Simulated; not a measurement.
# LiMg: energy landscapes, part 3 of 3

Aim: for LiMg, break the symmetry and see whether a relaxation comes back and disturb the structure and relax it again.

DFT PBE, scalar-relativistic, plane waves, PAW. The steps go on from the part before.

### 11 Relaxation of the disturbed structure

Input file input.yaml:

```yaml
crystal:
  lattice:
    - [3.5680307507, 0.0396375566, -0.0270990354]
    - [0.0396375566, 3.5990802231, 0.0204781299]
    - [-0.0270990354, 0.0204781299, 3.4336042613]
  atoms:
    - { symbol: Li, position: [-0.1206203221, 0.006815256, -0.1724057002] }
    - { symbol: Mg, position: [0.6206203221, 0.493184744, 0.6724057002] }
basis:
  ecutwfc: 420
kpoints:
  mp_grid: { grid: [10, 10, 10] }
hamiltonian:
  xc: pbe
scf:
  occupations: { method: gaussian, width: 0.15 }
output:
  forces: true
  stress: true
  eigenvalues: true
  write_density: true
  write_potential: true
  elf: true
  volumetric_format: npy
relax:
  adjacent_minimum: "off"
  f_tol: 0.01
  max_steps: 80
  cell: { stress_tol: 0.1 }
```

On the command line:

```console
$ dft run input.yaml --threads 1 --pin off --max-ram 2560MiB --backend cpu --events-out ev --progress --plain --runs-dir out
```

The program printed:

```text
Warning: RAYON_NUM_THREADS=1 ignored (pool sized by the plan → 1); use --threads N
Engine: dft, x86_64-unknown-linux-gnu
Pseudopotentials: kind: paw
Pseudopotential: Li, paw, valence charge 3, recommended cutoff 420 eV (normal), Li.paw
Pseudopotential: Mg, paw, valence charge 10, recommended cutoff 420 eV (normal), Mg.paw
Functional definition: PBE
  parameter kappa = 0.804
  parameter beta = 0.06672455060314922
  exchange = pbe_x(kappa = kappa, mu = beta*pi^2/3)
  correlation = pbe_c(beta = beta)
Crystal: 2 atoms, lattice volume = 44.083 Å³
Basis set: ecut = 420 eV, 863 PW (Γ), exchange–correlation on 48×50×48 points (8 copies of the dense FFT grid, shifted against one another)
Bands: 11, of which v1, the nominal top of the filled ones, is band 7 counted from 1 (6 counted from 0)
Symmetry: 1 space group operations
Space group: P1 (ITA 1), of the structure as read, at distance tolerance 3.5e-5 Å
k-points: 504 of 1000 (time reversal used)
Non-local potential: Li, projectors of the file, l = 0: 3, l = 1: 2, l = 2: 1
Non-local potential: Mg, projectors of the file, l = 0: 3, l = 1: 2, l = 2: 1
PAW form: soft (Blöchl's): semilocal exchange-correlation on the pseudo side does not see the compensation charge
PAW one-centre angular grid: Li, 110 points (default); XC on 64 Gauss nodes
PAW one-centre angular grid: Mg, 110 points (default); XC on 64 Gauss nodes
Initial density: superposition of atomic densities (neutral atoms: chi_scale 0, normalization atom), corrected by the library's trained network
Initial wavefunctions: pseudopotential atomic-orbital guess
Functional: x = pbe(κ = 0.804, μ = 0.2195149727645171), c = pbe(β = 0.06672455060314922)
SCF iter   1: F=—  HF=-2126.449189 eV  |F-HF|=—  |Δ(HF+E_count)|=         —  Δρ=1.40e-3  dr2=1.17e-3  ethr=1.77e-3  ⟨swp⟩=5.0  Hψ=33957  notcnv=0
preconditioner: auto → none  [metal: Δε(μ)=0.008 eV  Ē_g=6.767 eV  σ=0.150 eV  W_gap=0.03  n_scr=6 (ndim 8)  ℏωp=9.7 eV  f_vac=0.000  D(μ)=0.88/eV (n_scr^D=6)  sad-step TF]
SCF iter   2: F=—  HF=-2126.449066 eV  |F-HF|=—  |Δ(HF+E_count)|=   1.24e-4  Δρ=9.68e-4  dr2=6.13e-4  ethr=9.02e-6  ⟨swp⟩=2.2  Hψ=10996  notcnv=0
SCF iter   3: F=—  HF=-2126.449085 eV  |F-HF|=—  |Δ(HF+E_count)|=   1.94e-5  Δρ=5.23e-4  dr2=5.94e-5  ethr=4.71e-6  ⟨swp⟩=2.3  Hψ=8120  notcnv=0
SCF iter   4: F=—  HF=-2126.449062 eV  |F-HF|=—  |Δ(HF+E_count)|=   2.30e-5  Δρ=2.52e-4  dr2=1.04e-5  ethr=4.57e-7  ⟨swp⟩=2.4  Hψ=8735  notcnv=0
SCF iter   5: F=—  HF=-2126.449050 eV  |F-HF|=—  |Δ(HF+E_count)|=   1.16e-5  Δρ=3.87e-5  dr2=2.45e-7  ethr=7.99e-8  ⟨swp⟩=2.0  Hψ=8728  notcnv=0
SCF iter   6: F=-2126.449050 eV  HF=-2126.449050 eV  |F-HF|=1.05e-7  |Δ(HF+E_count)|=   1.81e-7  Δρ=1.84e-5  dr2=5.54e-8  ethr=7.69e-10  ⟨swp⟩=9.1  Hψ=35732  notcnv=0
SCF 1 converged in 6 iterations: F = -2126.449050 eV  dr2 = 5.54e-8
relax step   1: F+E_penalty+E_count = -2126.44905014 eV  Δ(F+E_penalty+E_count) = +0.000e0 eV  max|allowed force component| = 2.724e0 eV/Å  Δτ_max = 0.0000 Å  P = +8.179 GPa  Ω = 44.083 Å³  (6 SCF iters, dr2 threshold 1.00e-7 eV, accepted)
Crystal: 2 atoms, lattice volume = 40.623 Å³
Basis set: ecut = 420 eV, 795 PW (Γ), exchange–correlation on 48×50×48 points (8 copies of the dense FFT grid, shifted against one another)
Initial density: handed on by an earlier stage of this run
Initial wavefunctions: those handed on with the density
iter 1 solved again at ethr=4.47e-5 eV; its pass at ethr=3.10e-3 eV (dr2=5.81e-3 eV) is discarded
SCF iter   1: F=—  HF=-2127.395921 eV  |F-HF|=—  |Δ(HF+E_count)|=         —  Δρ=3.18e-3  dr2=5.79e-3  ethr=4.47e-5  ⟨swp⟩=1.5  Hψ=49469  notcnv=0
preconditioner: auto → none  [metal: Δε(μ)=0.004 eV  Ē_g=7.210 eV  σ=0.150 eV  W_gap=0.01  n_scr=6 (ndim 8)  ℏωp=10.1 eV  f_vac=0.000  D(μ)=0.84/eV (n_scr^D=6)]
SCF iter   2: F=—  HF=-2127.394954 eV  |F-HF|=—  |Δ(HF+E_count)|=   9.67e-4  Δρ=1.43e-3  dr2=8.95e-4  ethr=4.45e-5  ⟨swp⟩=1.0  Hψ=5544  notcnv=0
SCF iter   3: F=—  HF=-2127.394957 eV  |F-HF|=—  |Δ(HF+E_count)|=   3.72e-6  Δρ=1.85e-4  dr2=6.76e-6  ethr=6.89e-6  ⟨swp⟩=2.0  Hψ=6501  notcnv=0
SCF iter   4: F=—  HF=-2127.394965 eV  |F-HF|=—  |Δ(HF+E_count)|=   7.28e-6  Δρ=2.71e-5  dr2=1.82e-7  ethr=1.54e-9  ⟨swp⟩=8.0  Hψ=42513  notcnv=0
SCF iter   5: F=-2127.394965 eV  HF=-2127.394965 eV  |F-HF|=9.18e-10  |Δ(HF+E_count)|=   9.87e-8  Δρ=3.07e-6  dr2=2.62e-9  ethr=1.40e-9  ⟨swp⟩=5.9  Hψ=29803  notcnv=0
SCF 2 converged in 5 iterations: F = -2127.394965 eV  dr2 = 2.62e-9
relax step   2: F+E_penalty+E_count = -2127.39496486 eV  Δ(F+E_penalty+E_count) = -9.459e-1 eV  max|allowed force component| = 1.877e0 eV/Å  Δτ_max = 0.1668 Å  P = +6.319 GPa  Ω = 40.623 Å³  energy of the carried Pulay correction = +6.025e-5 eV  (5 SCF iters, dr2 threshold 2.00e-7 eV, accepted)
Crystal: 2 atoms, lattice volume = 39.783 Å³
Basis set: ecut = 420 eV, 771 PW (Γ), exchange–correlation on 48×50×48 points (8 copies of the dense FFT grid, shifted against one another)
iter 1 solved again at ethr=3.70e-5 eV; its pass at ethr=3.10e-3 eV (dr2=4.81e-3 eV) is discarded
SCF iter   1: F=—  HF=-2128.100518 eV  |F-HF|=—  |Δ(HF+E_count)|=         —  Δρ=3.28e-3  dr2=4.81e-3  ethr=3.70e-5  ⟨swp⟩=1.2  Hψ=51403  notcnv=0
preconditioner: auto → none  [metal: Δε(μ)=0.003 eV  Ē_g=7.403 eV  σ=0.150 eV  W_gap=0.01  n_scr=6 (ndim 8)  ℏωp=10.2 eV  f_vac=0.000  D(μ)=0.82/eV (n_scr^D=4)]
SCF iter   2: F=—  HF=-2128.099997 eV  |F-HF|=—  |Δ(HF+E_count)|=   5.20e-4  Δρ=1.53e-3  dr2=8.63e-4  ethr=3.70e-5  ⟨swp⟩=1.0  Hψ=5544  notcnv=0
SCF iter   3: F=—  HF=-2128.100031 eV  |F-HF|=—  |Δ(HF+E_count)|=   3.37e-5  Δρ=1.66e-4  dr2=6.27e-6  ethr=6.64e-6  ⟨swp⟩=1.7  Hψ=6303  notcnv=0
SCF iter   4: F=—  HF=-2128.100027 eV  |F-HF|=—  |Δ(HF+E_count)|=   3.77e-6  Δρ=1.60e-5  dr2=6.75e-8  ethr=1.54e-9  ⟨swp⟩=8.0  Hψ=41801  notcnv=0
SCF iter   5: F=-2128.100027 eV  HF=-2128.100027 eV  |F-HF|=1.06e-10  |Δ(HF+E_count)|=   4.54e-8  Δρ=1.84e-6  dr2=9.13e-10  ethr=5.20e-10  ⟨swp⟩=5.4  Hψ=27494  notcnv=0
SCF 3 converged in 5 iterations: F = -2128.100027 eV  dr2 = 9.13e-10
relax step   3: F+E_penalty+E_count = -2128.10002740 eV  Δ(F+E_penalty+E_count) = -7.051e-1 eV  max|allowed force component| = 1.089e0 eV/Å  Δτ_max = 0.1945 Å  P = +3.513 GPa  Ω = 39.783 Å³  energy of the carried Pulay correction = +7.563e-5 eV  (5 SCF iters, dr2 threshold 2.00e-7 eV, accepted)
Crystal: 2 atoms, lattice volume = 39.655 Å³
Basis set: ecut = 420 eV, 773 PW (Γ), exchange–correlation on 48×50×48 points (8 copies of the dense FFT grid, shifted against one another)
iter 1 solved again at ethr=3.02e-5 eV; its pass at ethr=3.10e-3 eV (dr2=3.93e-3 eV) is discarded
SCF iter   1: F=—  HF=-2128.483578 eV  |F-HF|=—  |Δ(HF+E_count)|=         —  Δρ=3.00e-3  dr2=3.99e-3  ethr=3.02e-5  ⟨swp⟩=1.6  Hψ=49054  notcnv=0
preconditioner: auto → none  [metal: Δε(μ)=0.015 eV  Ē_g=7.478 eV  σ=0.150 eV  W_gap=0.06  n_scr=6 (ndim 8)  ℏωp=10.2 eV  f_vac=0.000  D(μ)=0.82/eV (n_scr^D=4)]
SCF iter   2: F=—  HF=-2128.483146 eV  |F-HF|=—  |Δ(HF+E_count)|=   4.31e-4  Δρ=1.38e-3  dr2=6.96e-4  ethr=3.02e-5  ⟨swp⟩=1.0  Hψ=5544  notcnv=0
SCF iter   3: F=—  HF=-2128.483185 eV  |F-HF|=—  |Δ(HF+E_count)|=   3.82e-5  Δρ=1.68e-4  dr2=7.61e-6  ethr=5.35e-6  ⟨swp⟩=1.4  Hψ=6031  notcnv=0
SCF iter   4: F=—  HF=-2128.483187 eV  |F-HF|=—  |Δ(HF+E_count)|=   2.78e-6  Δρ=1.74e-5  dr2=8.98e-8  ethr=1.54e-9  ⟨swp⟩=8.5  Hψ=42671  notcnv=0
SCF iter   5: F=-2128.483188 eV  HF=-2128.483188 eV  |F-HF|=8.91e-11  |Δ(HF+E_count)|=   4.36e-8  Δρ=2.65e-6  dr2=2.42e-9  ethr=6.91e-10  ⟨swp⟩=5.2  Hψ=29015  notcnv=0
SCF 4 converged in 5 iterations: F = -2128.483188 eV  dr2 = 2.42e-9
relax step   4: F+E_penalty+E_count = -2128.48318754 eV  Δ(F+E_penalty+E_count) = -3.832e-1 eV  max|allowed force component| = 5.496e-1 eV/Å  Δτ_max = 0.1946 Å  P = +1.460 GPa  Ω = 39.655 Å³  energy of the carried Pulay correction = +7.801e-5 eV  (5 SCF iters, dr2 threshold 2.00e-7 eV, accepted)
Crystal: 2 atoms, lattice volume = 39.908 Å³
Basis set: ecut = 420 eV, 763 PW (Γ), exchange–correlation on 48×50×48 points (8 copies of the dense FFT grid, shifted against one another)
iter 1 solved again at ethr=3.78e-5 eV; its pass at ethr=3.10e-3 eV (dr2=4.92e-3 eV) is discarded
SCF iter   1: F=—  HF=-2128.623859 eV  |F-HF|=—  |Δ(HF+E_count)|=         —  Δρ=2.87e-3  dr2=4.91e-3  ethr=3.78e-5  ⟨swp⟩=1.7  Hψ=50614  notcnv=0
preconditioner: auto → none  [metal: Δε(μ)=0.002 eV  Ē_g=7.454 eV  σ=0.150 eV  W_gap=0.01  n_scr=6 (ndim 8)  ℏωp=10.2 eV  f_vac=0.000  D(μ)=0.69/eV (n_scr^D=0)]
SCF iter   2: F=—  HF=-2128.622785 eV  |F-HF|=—  |Δ(HF+E_count)|=   1.07e-3  Δρ=1.21e-3  dr2=6.08e-4  ethr=3.77e-5  ⟨swp⟩=1.0  Hψ=5545  notcnv=0
SCF iter   3: F=—  HF=-2128.622784 eV  |F-HF|=—  |Δ(HF+E_count)|=   1.13e-6  Δρ=2.40e-4  dr2=1.78e-5  ethr=4.68e-6  ⟨swp⟩=1.7  Hψ=6156  notcnv=0
SCF iter   4: F=—  HF=-2128.622765 eV  |F-HF|=—  |Δ(HF+E_count)|=   1.91e-5  Δρ=1.05e-5  dr2=3.26e-8  ethr=1.54e-9  ⟨swp⟩=8.0  Hψ=41565  notcnv=0
SCF iter   5: F=-2128.622765 eV  HF=-2128.622765 eV  |F-HF|=2.44e-10  |Δ(HF+E_count)|=   1.81e-8  Δρ=2.01e-6  dr2=1.26e-9  ethr=2.51e-10  ⟨swp⟩=5.0  Hψ=27164  notcnv=0
SCF 5 converged in 5 iterations: F = -2128.622765 eV  dr2 = 1.26e-9
relax step   5: F+E_penalty+E_count = -2128.62276460 eV  Δ(F+E_penalty+E_count) = -1.396e-1 eV  max|allowed force component| = 1.400e-2 eV/Å  Δτ_max = 0.1795 Å  P = +0.330 GPa  Ω = 39.908 Å³  energy of the carried Pulay correction = +7.333e-5 eV  (5 SCF iters, dr2 threshold 2.00e-7 eV, accepted)
Crystal: 2 atoms, lattice volume = 40.350 Å³
Basis set: ecut = 420 eV, 767 PW (Γ), exchange–correlation on 48×50×48 points (8 copies of the dense FFT grid, shifted against one another)
iter 1 solved again at ethr=6.77e-7 eV; its pass at ethr=3.10e-3 eV (dr2=8.80e-5 eV) is discarded
SCF iter   1: F=—  HF=-2128.626081 eV  |F-HF|=—  |Δ(HF+E_count)|=         —  Δρ=3.69e-4  dr2=8.42e-5  ethr=6.77e-7  ⟨swp⟩=2.1  Hψ=52048  notcnv=0
preconditioner: auto → none  [metal: Δε(μ)=0.076 eV  Ē_g=7.401 eV  σ=0.150 eV  W_gap=0.28  n_scr=6 (ndim 8)  ℏωp=10.1 eV  f_vac=0.000  D(μ)=0.60/eV (n_scr^D=0)]
SCF iter   2: F=—  HF=-2128.626067 eV  |F-HF|=—  |Δ(HF+E_count)|=   1.43e-5  Δρ=1.65e-4  dr2=1.33e-5  ethr=6.48e-7  ⟨swp⟩=1.0  Hψ=5551  notcnv=0
SCF iter   3: F=-2128.626067 eV  HF=-2128.626067 eV  |F-HF|=9.16e-8  |Δ(HF+E_count)|=   4.57e-7  Δρ=2.28e-5  dr2=1.89e-7  ethr=1.54e-9  ⟨swp⟩=7.9  Hψ=38000  notcnv=0
SCF 6 converged in 3 iterations: F = -2128.626067 eV  dr2 = 1.89e-7
relax step   6: F+E_penalty+E_count = -2128.62606721 eV  Δ(F+E_penalty+E_count) = -3.303e-3 eV  max|allowed force component| = 5.776e-4 eV/Å  Δτ_max = 0.0047 Å  P = -0.003 GPa  Ω = 40.350 Å³  energy of the carried Pulay correction = +6.523e-5 eV  (3 SCF iters, dr2 threshold 2.00e-7 eV, accepted)
Crystal: 2 atoms, lattice volume = 40.328 Å³
Basis set: ecut = 420 eV, 751 PW (Γ), exchange–correlation on 48×50×48 points (8 copies of the dense FFT grid, shifted against one another)
iter 1 solved again at ethr=3.87e-8 eV; its pass at ethr=3.10e-3 eV (dr2=5.04e-6 eV) is discarded
SCF iter   1: F=—  HF=-2128.626326 eV  |F-HF|=—  |Δ(HF+E_count)|=         —  Δρ=4.26e-5  dr2=1.19e-6  ethr=3.87e-8  ⟨swp⟩=3.1  Hψ=49617  notcnv=0
preconditioner: auto → none  [insulator: Δε(μ)=0.171 eV  Ē_g=7.403 eV  σ=0.150 eV  W_gap=0.58  n_scr=6 (ndim 8)  ℏωp=10.1 eV  f_vac=0.000  D(μ)=0.59/eV (n_scr^D=0)  ε∞_Penn≈2.9]
SCF iter   2: F=—  HF=-2128.626318 eV  |F-HF|=—  |Δ(HF+E_count)|=   7.60e-6  Δρ=1.84e-5  dr2=1.63e-7  ethr=9.16e-9  ⟨swp⟩=1.9  Hψ=6278  notcnv=0
SCF iter   3: F=-2128.626318 eV  HF=-2128.626318 eV  |F-HF|=1.88e-9  |Δ(HF+E_count)|=   1.43e-8  Δρ=2.85e-6  dr2=2.39e-9  ethr=5.01e-10  ⟨swp⟩=8.0  Hψ=32719  notcnv=0
SCF 7 converged in 3 iterations: F = -2128.626318 eV  dr2 = 2.39e-9
relax step   7: F+E_penalty+E_count = -2128.62631801 eV  Δ(F+E_penalty+E_count) = -2.508e-4 eV  max|allowed force component| = 1.140e-4 eV/Å  Δτ_max = 0.0002 Å  P = +0.007 GPa  Ω = 40.328 Å³  energy of the carried Pulay correction = +6.562e-5 eV  (3 SCF iters, dr2 threshold 6.51e-8 eV, accepted)
Basis set: ecut = 420 eV, 751 PW (Γ), exchange–correlation on 48×48×48 points (8 copies of the dense FFT grid, shifted against one another)
Initial wavefunctions: pseudopotential atomic-orbital guess (no wavefunctions were taken with the density)
iter 1 solved again at ethr=3.16e-8 eV; its pass at ethr=3.10e-3 eV (dr2=4.11e-6 eV) is discarded
SCF iter   1: F=—  HF=-2128.626269 eV  |F-HF|=—  |Δ(HF+E_count)|=         —  Δρ=2.34e-5  dr2=3.18e-8  ethr=3.16e-8  ⟨swp⟩=3.5  Hψ=48518  notcnv=0
SCF iter   2: F=—  HF=-2128.626242 eV  |F-HF|=—  |Δ(HF+E_count)|=   2.69e-5  Δρ=1.13e-5  dr2=7.14e-9  ethr=2.45e-10  ⟨swp⟩=2.0  Hψ=8909  notcnv=0
SCF iter   3: F=—  HF=-2128.626242 eV  |F-HF|=—  |Δ(HF+E_count)|=   3.45e-8  Δρ=1.00e-6  dr2=8.97e-11  ethr=5.49e-11  ⟨swp⟩=2.0  Hψ=8825  notcnv=0
SCF iter   4: F=-2128.626242 eV  HF=-2128.626242 eV  |F-HF|=0.00e0  |Δ(HF+E_count)|=  3.52e-10  Δρ=2.15e-7  dr2=4.61e-12  ethr=1.00e-12  ⟨swp⟩=6.2  Hψ=23000  notcnv=0
SCF 8 converged in 4 iterations: F = -2128.626242 eV  dr2 = 4.61e-12
relax step   8: F+E_penalty+E_count = -2128.62624195 eV  Δ(F+E_penalty+E_count) = +7.606e-5 eV  max|allowed force component| = 1.134e-4 eV/Å  Δτ_max = 0.0000 Å  P = +0.008 GPa  Ω = 40.328 Å³  stress off target by 1.24e-2 GPa  SCF on the basis re-selected at this cell (its energy is not comparable with the rows above)  (4 SCF iters)
basis re-selected at this cell: Δ(F+E_penalty+E_count) = +7.606e-5 eV, ΔP = +0.001 GPa vs the last step (what re-selecting the basis moved, of the pressure what is left beyond the Pulay correction that the steps carried, after the strain that the cell walked since its last selection, with what the two solves' SCF thresholds leave and, on support functions, any second-order correction that the steps lacked; it is no measure of the basis error at this ecutwfc). The dense FFT grid was sized anew with the basis: this SCF ran on 24×24×24 points, the steps before it on 24×25×24, so part of this shift can come from that change (see relax.cell in the input reference). This SCF's stress stands 1.24e-2 GPa from its target on what of the cell is left free (relax.cell.stress_tol is 1.00e-1 GPa) and its largest allowed force component is 1.13e-4 eV/Å (relax.f_tol is 1.00e-2 eV/Å): within both
SCF converged after 4 iterations
Free energy (F): -2128.626242 eV
Harris-Foulkes:  -2128.626242 eV  (|F-HF|=0.00e0)
Internal energy: -2128.619635 eV  (E = F + TS)
E sigma→0 (E₀):  -2128.622938 eV
Entropy (-TS):   -0.006607 eV (-3.304 meV/atom)
Fermi energy:    3.754824 eV
--- Per-component energies (eV) ---
  E_band       = -457.719353
  E_kinetic    = 96.338140
  E_local      = -1844.140896  (includes V_loc(G=0)·N_el)
  E_nonlocal   = 62.561175
  E_hartree    = 659.246273
  E_xc         = -38.667661
  E_vxc        = -49.859813  (∫ρ·V_xc dr)
  E_paw        = -313.628181  (= ΣΔE_a)
  E_vpaw       = -41.110453  (= ΣTr[D̂ρ^β])
  E_aug_tail   = 0.000030  (compensation charges beyond the density's cutoff)
  E_ewald      = -750.328514
  E_smearing   = -0.006607  (= −TS)
  E_closure    = 0.000000  (closes the sum)
  Σ components = -2128.626242   (vs F -2128.626242, Δ=0.00e0)
--- Forces (eV/Å), atoms counted from 1 ---
  atom   1  Li    -0.00011338     0.00001644     0.00004463
  atom   2  Mg     0.00011342    -0.00001647    -0.00004461
  max |Σ_I F_I| component: 3.52e-8 eV/Å
--- Stress (GPa, compression-positive) ---
        0.012378      -0.000217      -0.000340
       -0.000217       0.009454       0.000447
       -0.000340       0.000447       0.003493
  P = ⅓ Tr σ = 0.0084 GPa (0.084 kbar)
--- Band table (eV; the first three rows and the last of 504) ---
  k-point 0: bands = ["-72.1364", "-42.3842", "-38.8865", "-38.8865", "-38.8865", "-1.8396", "8.7908", "8.7961", "8.7986", "9.6005", "9.6038"]
  k-point 1: bands = ["-72.1364", "-42.3840", "-38.8872", "-38.8865", "-38.8864", "-1.7273", "7.2116", "8.9103", "8.9129", "9.7258", "11.2096"]
  k-point 2: bands = ["-72.1363", "-42.3836", "-38.8890", "-38.8863", "-38.8863", "-1.3932", "5.4320", "9.2519", "9.2545", "10.0891", "12.8858"]
  k-point 503: bands = ["-72.1355", "-42.3791", "-38.8924", "-38.8924", "-38.8924", "6.0295", "6.0296", "6.0298", "6.3285", "6.3290", "6.3300"]
--- Relaxed structure (7 steps of the walk, 7 accepted, 1 SCFs on fresh bases) ---
  F+E_penalty+E_count = -2128.62624195 eV   max|allowed force component| = 1.134e-4 eV/Å   (the final SCF, on the basis selected at the relaxed cell)
  cell:  # Å, volume = 40.3281 Å³
    - [3.4287833543908226, 1.4706530111475405e-5, 1.570997882045788e-5]
    - [1.0685378368185738e-5, 3.4291482918610936, -2.4381105010826826e-5]
    - [2.397988281724675e-5, -2.787192915208389e-5, 3.4298982712584527]
  atoms:
    - { symbol: Li, position: [8.26504137956683e-6, -1.1986756782447492e-6, -3.250318035366124e-6] }
    - { symbol: Mg, position: [0.4999917349586205, 0.5000011986756785, 0.5000032503180354] }
```

Wall time 6.4 min (1 thread of Intel Xeon at 2.50GHz (Skylake/Cascade Lake), shared host); peak memory 0.63 GiB.

Relaxation path:

| step | energy from step 1 (eV/cell) | largest force component (eV/Å) | pressure (GPa) | volume (Å³) |
| --- | --- | --- | --- | --- |
| 1 | 0.0000 | 2.7241 | 8.18 | 44.08 |
| 2 | -0.9459 | 1.8772 | 6.32 | 40.62 |
| 3 | -1.6510 | 1.0888 | 3.51 | 39.78 |
| 4 | -2.0341 | 0.5496 | 1.46 | 39.66 |
| 5 | -2.1737 | 0.0140 | 0.33 | 39.91 |
| 6 | -2.1770 | 0.0006 | 0.00 | 40.35 |
| 7 | -2.1773 | 0.0001 | 0.01 | 40.33 |
| 8 | -2.1772 | 0.0001 | 0.01 | 40.33 |

Step 1 is the start. Step 8 repeats the geometry before it on a plane-wave basis chosen anew for that cell, so its energy need not be comparable with the rows above.

|  | before | after | change |
| --- | --- | --- | --- |
| a (Å) | 3.568 | 3.429 | -3.9 % |
| b (Å) | 3.599 | 3.429 | -4.7 % |
| c (Å) | 3.434 | 3.430 | -0.1 % |
| α (°) | 89.34 | 90.00 | +0.7 % |
| β (°) | 90.88 | 90.00 | -1.0 % |
| γ (°) | 88.74 | 90.00 | +1.4 % |
| volume (Å³/atom) | 22.04 | 20.16 | -8.5 % |
| shortest distance (Å) | 2.023 | 2.970 | +46.8 % |
| space group (0.01 Å) | P1 | Pm-3m | changed |

Density in a lattice plane of the grid's cell (edges 3.43 and 3.43 Å, at 0.500 of the third edge), which holds Mg.

Ten even steps from ' ' (0.07 e/Å³) to '@' (31.42 e/Å³):
```
                                                
                                                
                                                
                                                
                                                
                                                
                      ......                    
                  ..::--==--::..                
                  ::==**##**==::                
                  ::++%%@@%%++::                
                  ::==**##**==::                
                  ..::--==--::..                
                      ......                    
                                                
                                                
                                                
                                                
                                                
                                                
                                                
```
Columns run along the first of these edges and rows up along the second, over one cell in 24 and 20 even steps from the bottom left corner. Atoms in the plane (fractional): Mg at (0.50, 0.50).

ELF in the same plane.

Values, 12 rows by 12 columns:
```
0.53 0.55 0.58 0.61 0.62 0.60 0.59 0.60 0.62 0.61 0.58 0.55
0.57 0.58 0.59 0.54 0.40 0.25 0.20 0.25 0.40 0.54 0.59 0.58
0.62 0.61 0.54 0.29 0.09 0.08 0.10 0.08 0.09 0.29 0.54 0.61
0.66 0.62 0.40 0.09 0.10 0.31 0.40 0.31 0.10 0.09 0.40 0.62
0.68 0.60 0.25 0.08 0.31 0.40 0.33 0.40 0.31 0.08 0.25 0.60
0.68 0.59 0.19 0.10 0.40 0.33 0.18 0.33 0.40 0.10 0.19 0.59
0.68 0.60 0.25 0.08 0.31 0.40 0.33 0.40 0.31 0.08 0.25 0.60
0.66 0.62 0.40 0.09 0.10 0.31 0.40 0.31 0.10 0.09 0.40 0.62
0.62 0.61 0.54 0.29 0.09 0.08 0.10 0.08 0.09 0.29 0.54 0.61
0.57 0.58 0.59 0.54 0.40 0.25 0.20 0.25 0.40 0.54 0.59 0.58
0.53 0.55 0.58 0.61 0.62 0.60 0.59 0.60 0.62 0.61 0.58 0.55
0.52 0.53 0.57 0.62 0.66 0.68 0.68 0.68 0.66 0.62 0.57 0.53
```
Columns run along the first of these edges and rows up along the second, over one cell in 12 and 12 even steps from the bottom left corner. Atoms in the plane (fractional): Mg at (0.50, 0.50).

Both are smooth fields of the valence electrons: close to the nuclei they are not physical.

Outside the cores ELF peaks at 0.68 between the atoms, 1.7 Å from Mg.

### 12 Results

What follows sums up all 3 parts. Changes of volume or cell count from the first structure of part 1.

| quantity | value |
| --- | --- |
| cost of the disturbance (test of stability by relaxation, step 3) | 17.7 meV/atom |
| end of the relaxation, from the reference (test of stability by relaxation, step 3) | +0.0 meV/atom |
| final space group (test of stability by relaxation, step 3) | Pm-3m (tolerance 0.05 Å; reference Pm-3m) |
| cost of the disturbance (symmetry broken, then relaxed, step 8) | 1088.6 meV/atom |
| end of the relaxation, from the reference (symmetry broken, then relaxed, step 8) | -0.0 meV/atom |
| final space group (symmetry broken, then relaxed, step 8) | Pm-3m (tolerance 0.05 Å; reference Pm-3m) |
| volume change (symmetry broken, then relaxed, step 8) | -0.18 % |
| step 6, run with preconditioner resta, lower_state_search off (against step 5) | 0.0 meV/atom |
| step 10, run with xc revpbe, preconditioner kerker_dos, mixing.algorithm anderson, mixing.beta 0.05, mixing.ndim 2, ecutwfc left out (against step 9) | converged; the pressure goes from 8.2 to 8.9 GPa; the largest force goes from 3.29 to 3.35 eV/Å |

Test of stability by relaxation, step 3: the relaxation returns to the undisturbed structure, within 1.5 meV/atom: a sign of a true local minimum against this disturbance. Symmetry broken, then relaxed, step 8: the relaxation returns to the undisturbed structure, within 1.5 meV/atom: a sign of a true local minimum against this disturbance.
